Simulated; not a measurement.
# MoS2 (R-3m): one cell, many starting occupations, part 3 of 4

Aim: start the open shells of MoS2 (R-3m) from different occupation matrices at one fixed cell, and see in which states the SCF ends. Cell and atoms stay fixed.

DFT r²SCAN+U (U_eff = 2.5 eV on Mo d), plane waves, PAW. Earlier steps stand in the parts before.

**4. Random orbitals: single harmonics, first filling**

The COD entry's cell or inner coordinates are ideal or old and differ from later refinements, so a difference from it is no clean test against experiment.

File input.yaml:

```yaml
crystal:
  lattice:
    - [1.58550029, 0.91538902, 6.11499825]
    - [-1.58550029, 0.91538902, 6.11499825]
    - [0.0, -1.83077804, 6.11499825]
  atoms:
    - { symbol: Mo, position: [0.0, 0.0, 0.0], spin: 2.0 }
    - { symbol: S, position: [0.75, 0.75, 0.75] }
    - { symbol: S, position: [0.25, 0.25, 0.25] }
basis:
  ecutwfc: 500
  ecutrho_ratio: 4
kpoints:
  mp_grid: { grid: [7, 7, 7] }
hamiltonian:
  xc: r2scan
  hubbard:
    sites:
      - { site: 0, l: d, u_eff: 2.5, starting_ns: [{ spin: up, occupation_matrix: s0up }, { spin: down, occupation_matrix: s0down }] }
    occupation_matrices:
      s0up:
        matrix:
          - [0.02, 0.0, 0.0, 0.0, 0.0]
          - [0.0, 0.02, 0.0, 0.0, 0.0]
          - [0.0, 0.0, 0.97, 0.0, 0.0]
          - [0.0, 0.0, 0.0, 0.97, 0.0]
          - [0.0, 0.0, 0.0, 0.0, 0.02]
      s0down:
        matrix:
          - [0.02, 0.0, 0.0, 0.0, 0.0]
          - [0.0, 0.02, 0.0, 0.0, 0.0]
          - [0.0, 0.0, 0.02, 0.0, 0.0]
          - [0.0, 0.0, 0.0, 0.02, 0.0]
          - [0.0, 0.0, 0.0, 0.0, 0.02]
    ns_hold: { iters: 12 }
scf:
  occupations: { method: gaussian, width: 0.05 }
  lower_state_search: "off"
  max_iter: 150
output:
  forces: true
  stress: true
  eigenvalues: true
  populations: true
  hubbard: { sites: [{ site: 0, l: d }] }
  write_density: true
  write_potential: true
  elf: true
  volumetric_format: npy
magnetization:
  spin_polarized: true
```

The typed matrices put 0.97 on the chosen orbitals and 0.02 on the others, and are held for 12 cycles.

Run with:

```console
dft run input.yaml --threads 4 --pin off --max-ram 6144MiB --backend cpu --events-out ev --progress --plain --runs-dir out
```

Standard output:

```text
Warning: crystal.symmetry: narrowed to the stabiliser of the occupation matrices — unitary ops 12 → 4; lowered by the specified shell (site 0, l: d); largest admitted image defect 4.4e-16, smallest excluded 7.1e-1 — at a splitting's scale: the group the occupation matrices' own texture admits
Warning: RAYON_NUM_THREADS=4 ignored (pool sized by the plan → 4); use --threads N
basis.fft_grid_basis auto: the FFT boxes are laid along the combinations [[1, -1, 0], [0, 1, 0], [0, -1, 1]] of the cell's own vectors, 3.171, 6.383 and 3.171 Å long. The dense box has 24×48×24 points. Along the cell's own vectors, as sized, it would have 48×48×48, 4.00 times as many. Of the 12 symmetry operations that the crystal satisfies within crystal.symmetry.tolerance (time reversal apart; of a slab, those that keep its plane) the dense box along the cell's own vectors carries 12, and the one as laid loses 8 of those. basis.fft_grid_basis: typed keeps the cell's own vectors: state it where this run's energies or levels are differenced outside the engine with another run's, or held beside a run that keeps those vectors. Those combinations have planes normal to reciprocal vector 3, as the cell's own vectors have. Each planar average written beside output.write_density, output.write_potential has a row for each plane of the box: 24. The volumetric files lie along those combinations, not along the cell's own vectors: a cube or XSF file states them, and fields.json those of NumPy files.
Mo: projections on atomic orbitals take those of the free atom [Ar 3d10] 4s2 4p6 4d5 5s1, of charge +0.00 (hamiltonian.pseudopotentials.projection_atoms); the dataset's partial waves leave at most 6.0e-6 of an orbital's norm unspanned inside its sphere
S: projections on atomic orbitals take those of the free atom [Ne] 3s2 3p4, of charge +0.00 (hamiltonian.pseudopotentials.projection_atoms); the dataset's partial waves leave at most 1.6e-7 of an orbital's norm unspanned inside its sphere
Engine: dft, x86_64-unknown-linux-gnu
Pseudopotentials: kind: paw
Pseudopotential: Mo, paw, valence charge 14, recommended cutoff 500 eV (meta_gga), Mo.paw
Pseudopotential: S, paw, valence charge 6, recommended cutoff 500 eV (meta_gga), S.paw
Functional definition: r2SCAN
  parameter k0 = 0.174
  parameter k1 = 0.065
  parameter a1 = 4.9479
  exchange = r2scan_x(k0 = k0, k1 = k1, a1 = a1)
  correlation = r2scan_c
Crystal: 3 atoms, lattice volume = 53.250 Å³
Basis set: ecut = 500 eV, 1355 PW (Γ), FFT grids on a1−a2, a2, −a2+a3, exchange–correlation on 96×192×96 points (64 copies of the dense FFT grid, shifted against one another)
Bands: 18, of which v1, the nominal top of the filled ones, is band 13 counted from 1 (12 counted from 0)
Symmetry: 4 space group operations
k-points: 100 of 343
Non-local potential: Mo, projectors of the file, l = 0: 3, l = 1: 2, l = 2: 2, l = 3: 1
Non-local potential: S, projectors of the file, l = 0: 2, l = 1: 2, l = 2: 2
PAW form: soft (Blöchl's): semilocal exchange-correlation on the pseudo side does not see the compensation charge
PAW frozen core: Mo, regenerated for the run's functional (the file was generated under x = pbe(κ = 0.804, μ = 0.2195149727645171), c = pbe(β = 0.06672455060314922))
PAW frozen core: S, regenerated for the run's functional (the file was generated under x = pbe(κ = 0.804, μ = 0.2195149727645171), c = pbe(β = 0.06672455060314922))
PAW one-centre angular grid: Mo, 590 points (default); XC on 160 Gauss nodes
PAW one-centre angular grid: S, 302 points (default); XC on 160 Gauss nodes
Initial density: superposition of atomic densities (chi_scale 0.1, normalization cell)
Starting moments: Σ|m| = 2 μB on 1 of 3 sites
Initial wavefunctions: pseudopotential atomic-orbital guess
Functional: x = r2scan, c = r2scan; τ floored in thin density (d = 2e-4 eV/Å³)
SCF iter   1: F=—  HF=-6777.441977 eV  |F-HF|=—  |Δ(HF+E_count)|=         —  Δρ=8.27e-2 (↑8.27e-2 ↓3.90e-2)  dr2=9.76e0  dr2_τ=1.70e-1  dr2_m=7.63e-1  M=0.952 μB ∫|m|=1.179 μB  β_m=0.30  ethr=3.10e-3  ⟨swp⟩=6.1  Hψ=20182  notcnv=0
preconditioner: auto → Kerker (q_TF=auto, 2.421 Å⁻¹)  [metal: Δε(μ)=0.022 eV  Ē_g=10.604 eV  σ=0.050 eV  W_gap=0.25  n_scr=16 (ndim 8)  ℏωp=21.6 eV  f_vac=0.002  D(μ)=1.16/eV (n_scr^D=2)]
spin=Collinear: Kerker preconditioning applied to the charge; magnetization (m = ρ↑ − ρ↓) channel mixes plain (no charge-response kernel on spin).
SCF iter   2: F=—  HF=-6776.184788 eV  |F-HF|=—  |Δ(HF+E_count)|=    1.26e0  Δρ=4.79e-2 (↑4.79e-2 ↓2.72e-2)  dr2=2.79e0  dr2_τ=2.79e-2  dr2_m=3.03e-1  M=1.108 μB ∫|m|=1.336 μB  β_m=0.30  ethr=3.10e-3  ⟨swp⟩=3.1  Hψ=8699  notcnv=0  defer=139  κ⁻¹=1.0e0(r=1)
SCF iter   3: F=—  HF=-6775.768854 eV  |F-HF|=—  |Δ(HF+E_count)|=   4.16e-1  Δρ=2.18e-2 (↑1.74e-2 ↓2.18e-2)  dr2=1.82e-1  dr2_τ=3.73e-2  dr2_m=1.42e-1  M=1.048 μB ∫|m|=1.351 μB  β_m=0.30  ethr=3.10e-3  ⟨swp⟩=3.0  Hψ=7405  notcnv=0  defer=141  κ⁻¹=2.2e-3(r=2)
SCF iter   4: F=—  HF=-6775.874304 eV  |F-HF|=—  |Δ(HF+E_count)|=   1.05e-1  Δρ=1.77e-2 (↑1.77e-2 ↓1.17e-2)  dr2=1.81e-1  dr2_τ=4.16e-3  dr2_m=7.91e-2  M=1.102 μB ∫|m|=1.357 μB  β_m=0.30  ethr=7.01e-4  ⟨swp⟩=2.9  Hψ=7308  notcnv=0  defer=129  κ⁻¹=6.9e-4(r=3)
SCF iter   5: F=—  HF=-6775.879085 eV  |F-HF|=—  |Δ(HF+E_count)|=   4.78e-3  Δρ=1.05e-2 (↑9.29e-3 ↓1.05e-2)  dr2=1.15e-2  dr2_τ=2.97e-3  dr2_m=4.62e-2  M=1.022 μB ∫|m|=1.327 μB  β_m=0.30  ethr=6.96e-4  ⟨swp⟩=2.6  Hψ=6469  notcnv=0  defer=129  κ⁻¹=5.7e-5(r=4)
SCF iter   6: F=—  HF=-6775.896447 eV  |F-HF|=—  |Δ(HF+E_count)|=   1.74e-2  Δρ=7.67e-3 (↑7.67e-3 ↓7.39e-3)  dr2=1.42e-3  dr2_τ=7.02e-4  dr2_m=2.74e-2  M=1.006 μB ∫|m|=1.314 μB  β_m=0.30  ethr=4.43e-5  ⟨swp⟩=2.2  Hψ=6962  notcnv=0  defer=128  κ⁻¹=2.3e-5(r=5)
SCF iter   7: F=—  HF=-6775.907789 eV  |F-HF|=—  |Δ(HF+E_count)|=   1.13e-2  Δρ=5.92e-3 (↑5.92e-3 ↓5.91e-3)  dr2=3.46e-4  dr2_τ=4.29e-4  dr2_m=1.70e-2  M=0.977 μB ∫|m|=1.298 μB  β_m=1.20  ethr=5.45e-6  ⟨swp⟩=2.0  Hψ=6286  notcnv=0  defer=128
Mixer restart at iter 7: flushing history
spin-set hold released at iteration 7 (site moments contracting): the magnetisation degrees of freedom join the quasi-Newton model from the next iteration; the mixer history was flushed
SCF iter   8: F=—  HF=-6775.925115 eV  |F-HF|=—  |Δ(HF+E_count)|=   1.73e-2  Δρ=1.40e-3 (↑9.31e-4 ↓1.40e-3)  dr2=5.74e-4  dr2_τ=2.17e-4  dr2_m=5.47e-4  M=0.899 μB ∫|m|=1.258 μB  β_m=1.20  ethr=1.33e-6  ⟨swp⟩=3.0  Hψ=9553  notcnv=0  defer=128  κ⁻¹=1.0e0(r=1)
SCF iter   9: F=—  HF=-6775.927872 eV  |F-HF|=—  |Δ(HF+E_count)|=   2.76e-3  Δρ=1.40e-3 (↑9.66e-4 ↓1.40e-3)  dr2=9.80e-4  dr2_τ=7.22e-5  dr2_m=4.95e-4  M=0.839 μB ∫|m|=1.220 μB  β_m=1.20  ethr=1.33e-6  ⟨swp⟩=2.1  Hψ=6366  notcnv=0  defer=128  κ⁻¹=2.1e-2(r=2)
[... 25 lines left out ...]
SCF iter  33: F=-6778.128575 eV  HF=-6778.128575 eV  |F-HF|=2.83e-8  |Δ(HF+E_count)|=   2.24e-6  Δρ=6.03e-6 (↑4.86e-6 ↓6.03e-6)  dr2=4.13e-8  dr2_τ=1.22e-9  dr2_m=6.63e-9  M=0.132 μB ∫|m|=0.225 μB  β_m=1.20  ethr=3.85e-10  ⟨swp⟩=12.1  Hψ=31264  notcnv=0  κ⁻¹=1.2e-3(r=8)
iter 34 did not close the SCF: its close was put off for a magnetic moment that had not settled (scf_convergence_deferred on its scf_iter line)
SCF iter  34: F=-6778.128575 eV  HF=-6778.128575 eV  |F-HF|=6.47e-9  |Δ(HF+E_count)|=   9.21e-8  Δρ=3.42e-6 (↑3.42e-6 ↓3.32e-6)  dr2=2.21e-8  dr2_τ=2.44e-10  dr2_m=8.37e-10  M=0.132 μB ∫|m|=0.226 μB  β_m=1.20  ethr=1.59e-10  ⟨swp⟩=7.1  Hψ=23041  notcnv=0  κ⁻¹=1.6e-3(r=8)
iter 35 did not close the SCF: its close was put off for a magnetic moment that had not settled (scf_convergence_deferred on its scf_iter line)
SCF iter  35: F=-6778.128575 eV  HF=-6778.128575 eV  |F-HF|=5.63e-9  |Δ(HF+E_count)|=   2.66e-8  Δρ=2.63e-6 (↑2.63e-6 ↓2.43e-6)  dr2=8.54e-9  dr2_τ=1.80e-10  dr2_m=9.73e-10  M=0.132 μB ∫|m|=0.226 μB  β_m=1.20  ethr=8.50e-11  ⟨swp⟩=6.8  Hψ=22531  notcnv=0  κ⁻¹=9.8e-4(r=8)
iter 36 did not close the SCF: its close was put off for a magnetic moment that had not settled (scf_convergence_deferred on its scf_iter line)
SCF iter  36: F=-6778.128575 eV  HF=-6778.128575 eV  |F-HF|=2.46e-9  |Δ(HF+E_count)|=   5.58e-8  Δρ=1.53e-6 (↑1.41e-6 ↓1.53e-6)  dr2=2.03e-9  dr2_τ=3.54e-11  dr2_m=3.23e-10  M=0.132 μB ∫|m|=0.226 μB  β_m=1.20  ethr=3.28e-11  ⟨swp⟩=6.0  Hψ=22745  notcnv=0  κ⁻¹=1.6e-3(r=8)
iter 37 did not close the SCF: its close was put off for a magnetic moment that had not settled (scf_convergence_deferred on its scf_iter line)
SCF iter  37: F=-6778.128575 eV  HF=-6778.128575 eV  |F-HF|=1.03e-9  |Δ(HF+E_count)|=   1.48e-8  Δρ=1.14e-6 (↑1.14e-6 ↓1.09e-6)  dr2=1.29e-9  dr2_τ=2.14e-11  dr2_m=8.68e-11  M=0.132 μB ∫|m|=0.226 μB  β_m=1.20  ethr=7.80e-12  ⟨swp⟩=5.3  Hψ=21474  notcnv=0  κ⁻¹=7.0e-4(r=8)
SCF iter  38: F=-6778.128575 eV  HF=-6778.128575 eV  |F-HF|=4.78e-10  |Δ(HF+E_count)|=   5.49e-9  Δρ=6.89e-7 (↑6.89e-7 ↓6.25e-7)  dr2=5.07e-10  dr2_τ=8.39e-12  dr2_m=2.00e-11  M=0.132 μB ∫|m|=0.226 μB  ethr=4.96e-12  ⟨swp⟩=5.5  Hψ=20575  notcnv=0
WARN: hamiltonian.hubbard: on 2 of 2 specified blocks the occupation matrix of this SCF's result fails the test of the specified filling. At site 0 ↑ (sites count from 0 in the list of atoms of the cell that this SCF solves) the least filled combination of the orbitals specified full has occupation 0.472, and the fullest combination of the orbitals specified empty has occupation 0.534; the filling counts as kept where the first is at least 0.75 and exceeds the second by more than 0.25. The same holds at site 0 ↓. The state of this SCF's result may not hold the specified filling, though these bounds can also misjudge a state that does. This warning does not say which state is lower in energy, or whether the specified filling is a self-consistent state at all; see hamiltonian.hubbard.sites[].starting_ns, Limitations, and scf.initial_density.shell_occupations in the input reference
SCF 1 converged in 38 iterations: F = -6778.128575 eV  dr2 = 5.07e-10
this state was not tested for a lower state beside it, because the mixer in use, unlike msr1, does not test its closes by its own steps (another_mixer; see scf.mixing.algorithm and scf.lower_state_search)
SCF converged after 38 iterations
Magnetization: 0.1316 μB (13.0658 up, 12.9342 down)
Absolute magnetization: 0.2353 μB (∫|ρ↑−ρ↓|, with the PAW one-centre terms)
Spin contamination: 0.0456 ħ² per cell (⟨S²⟩ above its minimum at these occupations)
Per-site moments (μB) at R_I (Å): [(0.08746260884204121, 0.9838642517170558), (0.0037894409914235126, 0.9838642517170562), (0.0037894409914235785, 0.9838642517170558)]
Free energy (F): -6778.128575 eV
Harris-Foulkes:  -6778.128575 eV  (|F-HF|=4.78e-10)
Internal energy: -6778.127502 eV  (E = F + TS)
E sigma→0 (E₀):  -6778.128038 eV
Entropy (-TS):   -0.001073 eV (-0.358 meV/atom)
Fermi energy:    11.167952 eV
--- Per-component energies (eV) ---
  E_band       = -174.232520
  E_kinetic    = 657.346536
  E_local      = -1975.041219  (includes V_loc(G=0)·N_el)
  E_nonlocal   = 199.105384
  E_hartree    = 760.106161
  E_xc         = -363.182859
  E_vxc        = -446.821774  (∫ρ·V_xc dr)
  E_hubbard    = 3.067583  (on-site DFT+U / exact-exchange correction)
  E_vhub       = -0.290084  (the Hubbard potential's part of the band-sum identity)
  E_paw        = -4436.148299  (= ΣΔE_a)
  E_vpaw       = -154.539061  (= ΣTr[D̂ρ^β])
  E_aug_tail   = 0.000008  (compensation charges beyond the density's cutoff)
  E_vtau       = 25.795513  (kinetic-family band-sum trace: ∫τ·v_τ [+ j·A + Jᵃ·Aᵃ] dr)
  E_ewald      = -1622.940059
  E_core_change = -0.440737  (= ΣΔE_core)
  E_smearing   = -0.001073  (= −TS)
  E_closure    = -0.000000  (closes the sum)
  Σ components = -6778.128575   (vs F -6778.128575, Δ=0.00e0)
--- Specified on-site occupations, and those of the state reported ---
  electrons in the specified blocks: 2.1000 specified, 5.1402 found
  site 0 (l=d) ↓: largest change of an orbital's occupation 0.5469; electrons 0.1000 specified, 2.5128 found; spectral distance 1.0849
  site 0 (l=d) ↑: largest change of an orbital's occupation 0.5141; electrons 2.0000 specified, 2.6274 found; spectral distance 0.9531
--- Forces (eV/Å), atoms counted from 1 ---
  atom   1  Mo     0.00000000     0.00000000     0.00000000
  atom   2  S      0.00000000    -0.00784855     0.80294732
  atom   3  S      0.00000000     0.00784855    -0.80294732
  max |Σ_I F_I| component: 1.11e-16 eV/Å
--- Stress (GPa, compression-positive) ---
        7.060955       0.000000       0.000000
        0.000000       7.043340      -0.115898
        0.000000      -0.115896       8.280015
  P = ⅓ Tr σ = 7.4614 GPa (74.614 kbar)
--- Band table (eV; the first three rows and the last of 200) ---
  k-point 0 ↑: bands = ["-52.7116", "-26.0421", "-25.9843", "-25.9531", "-4.8107", "-3.1010", "3.7350", "6.6316", "6.7982", "9.1804", "9.4782", "9.8961", "9.9743", "10.7809", "10.7930", "14.6841", "14.7154", "17.7430"]
  k-point 1 ↑: bands = ["-52.7032", "-26.0826", "-26.0078", "-25.9712", "-4.4681", "-3.0487", "4.1678", "5.9856", "6.9257", "8.1277", "9.1796", "9.3745", "9.9184", "11.0131", "11.6245", "14.0592", "14.5222", "18.9120"]
  k-point 2 ↑: bands = ["-52.6849", "-26.2548", "-26.0115", "-25.9752", "-3.6370", "-2.8575", "4.7534", "5.5694", "6.0890", "6.8459", "8.6055", "8.9658", "9.3028", "11.8015", "12.1431", "14.5020", "14.5634", "18.4437"]
  k-point 99 ↓: bands = ["-52.6138", "-25.9915", "-25.9670", "-25.7965", "-4.2115", "-3.4080", "5.1459", "5.6502", "6.9644", "7.9093", "8.4554", "9.2217", "10.3120", "11.6173", "11.8719", "14.0269", "14.7538", "18.7856"]
Occupation matrices written to <dir>
--- Löwdin populations: 3 sites ---
  site symbol       q [e]    m [muB]
     0     Mo     13.6272     0.1158
     1      S      6.0862     0.0076
     2      S      6.0862     0.0076
  spilling = 0.007703 (of n_electrons = 26.000000)
--- Occupation matrices: 1 shell (run DFT+U table (all-electron-ortho-atomic); ε = 3.14e-3) ---
  Mo0 d_4D: site group D3d (-3m)
  Mo0 d_4D up     Tr n = 2.6274  λ = 0.441 0.472 0.514 0.534 0.666  [xy 0.89 Eg(1.00) | yz 0.53 Eg(1.00) | z2 0.92 A1g(0.92) | xz 0.89 Eg(1.00) | x2-y2 0.51 Eg(0.92)]
  Mo0 d_4D dn     Tr n = 2.5128  λ = 0.432 0.461 0.506 0.546 0.567  [x2-y2 0.95 Eg(0.98) | xy 0.64 Eg(1.00) | yz 0.83 Eg(0.85) | z2 0.83 A1g(0.83) | xz 0.64 Eg(1.00)]
  specified occupation → Mo0 d_4D up: matrix, ‖Δ‖_F = 1.0241, Tr Δ = -0.6274, displaced = 1.1296, d_λ = 0.9531; orbital distance = 1.4679
  specified occupation → Mo0 d_4D dn: matrix, ‖Δ‖_F = 1.0849, Tr Δ = -2.4128, displaced = 1.2064, d_λ = 1.0849; orbital distance = 0.0000
  Tr n, λ and their labels are of the run-group-symmetrised matrices; stabiliser: 4 of 24 elements of G0×{1,Θ} (closed), max defect 7.1e-16 at τ = 6.7e-4
```

Wall time 11 s (4 threads of AMD EPYC 9B45 (Zen 5), shared host); peak memory 0.76 GiB.

End state: no gap, pressure 7.5 GPa, moments in spheres Mo 0.09 μB, largest force component 0.80 eV/Å, 4 symmetry operations imposed. The program reports that the typed filling wasn't kept.

How the shells are filled (orbitals counted by the eigenvalues of the occupation matrices):

```tsv
shell	channel	electrons	over 0.8	0.2 to 0.8	under 0.2
Mo 4d (atom 1)	up	2.63	0	5	0
Mo 4d (atom 1)	down	2.51	0	5	0
```

The maps below are laid out on this run's own conventional cell (a, b, c = 3.171, 3.171, 18.345 Å).

Density in a lattice plane of the grid's cell (edges 3.17 and 18.34 Å, at 0.000 of the third edge), which holds Mo and S.

Values in e/Å³, 12 rows by 6 columns:
```
 0.16  0.22  0.44  0.60  0.44  0.22
 0.09  0.07  0.04  0.04  0.04  0.07
-0.03  1.04  0.46  0.16  0.46  1.04
 0.21  0.24  0.47  0.88  0.47  0.24
 0.07  0.15  0.44  0.70  0.44  0.15
 0.01  0.02  0.04  0.05  0.04  0.02
 0.07  0.15  0.44  0.70  0.44  0.15
 0.21  0.24  0.47  0.88  0.47  0.24
-0.03  1.04  0.46  0.16  0.46  1.04
 0.09  0.07  0.04  0.04  0.04  0.07
 0.16  0.22  0.44  0.60  0.44  0.22
 6.17  4.62  0.52  0.23  0.52  4.62
```
Columns run along the first of these edges and rows up along the second, over one cell in 6 and 12 even steps from the bottom left corner. Atoms in the plane (fractional): Mo at (0.00, 0.00), S at (0.00, 0.75), S at (0.00, 0.25).

ELF in the same plane.

Ten even steps from '0' (0.01) to '9' (0.94):
```
325752
027872
001310
994049
067176
772227
111211
027872
016861
000000
016861
027872
111211
772227
067176
994049
001310
027872
325752
272327
```
Columns run along the first of these edges and rows up along the second, over one cell in 6 and 20 even steps from the bottom left corner. Atoms in the plane (fractional): Mo at (0.00, 0.00), S at (0.00, 0.75), S at (0.00, 0.25).

Both are smooth fields of the valence electrons: close to the nuclei they are not physical.

Spin density (up less down) in a lattice plane of the grid's cell (edges 3.17 and 18.34 Å, at 0.000 of the third edge), which holds Mo and S.

Ten even steps from '0' (-0.01 e/Å³) to '9' (0.05 e/Å³):
```
022122
111111
111111
111111
121112
113831
100500
111011
111111
111111
111111
111011
100500
113831
121112
111111
111111
111111
022122
694249
```
Columns run along the first of these edges and rows up along the second, over one cell in 6 and 20 even steps from the bottom left corner. Atoms in the plane (fractional): Mo at (0.00, 0.00), S at (0.00, 0.75), S at (0.00, 0.25).

Outside the cores ELF peaks at 0.94 beside S, off the lines to its neighbours, 0.9 Å from S; 0.86 on the S–Mo line, 0.8 Å from S.

(Continued in part 4 of 4.)
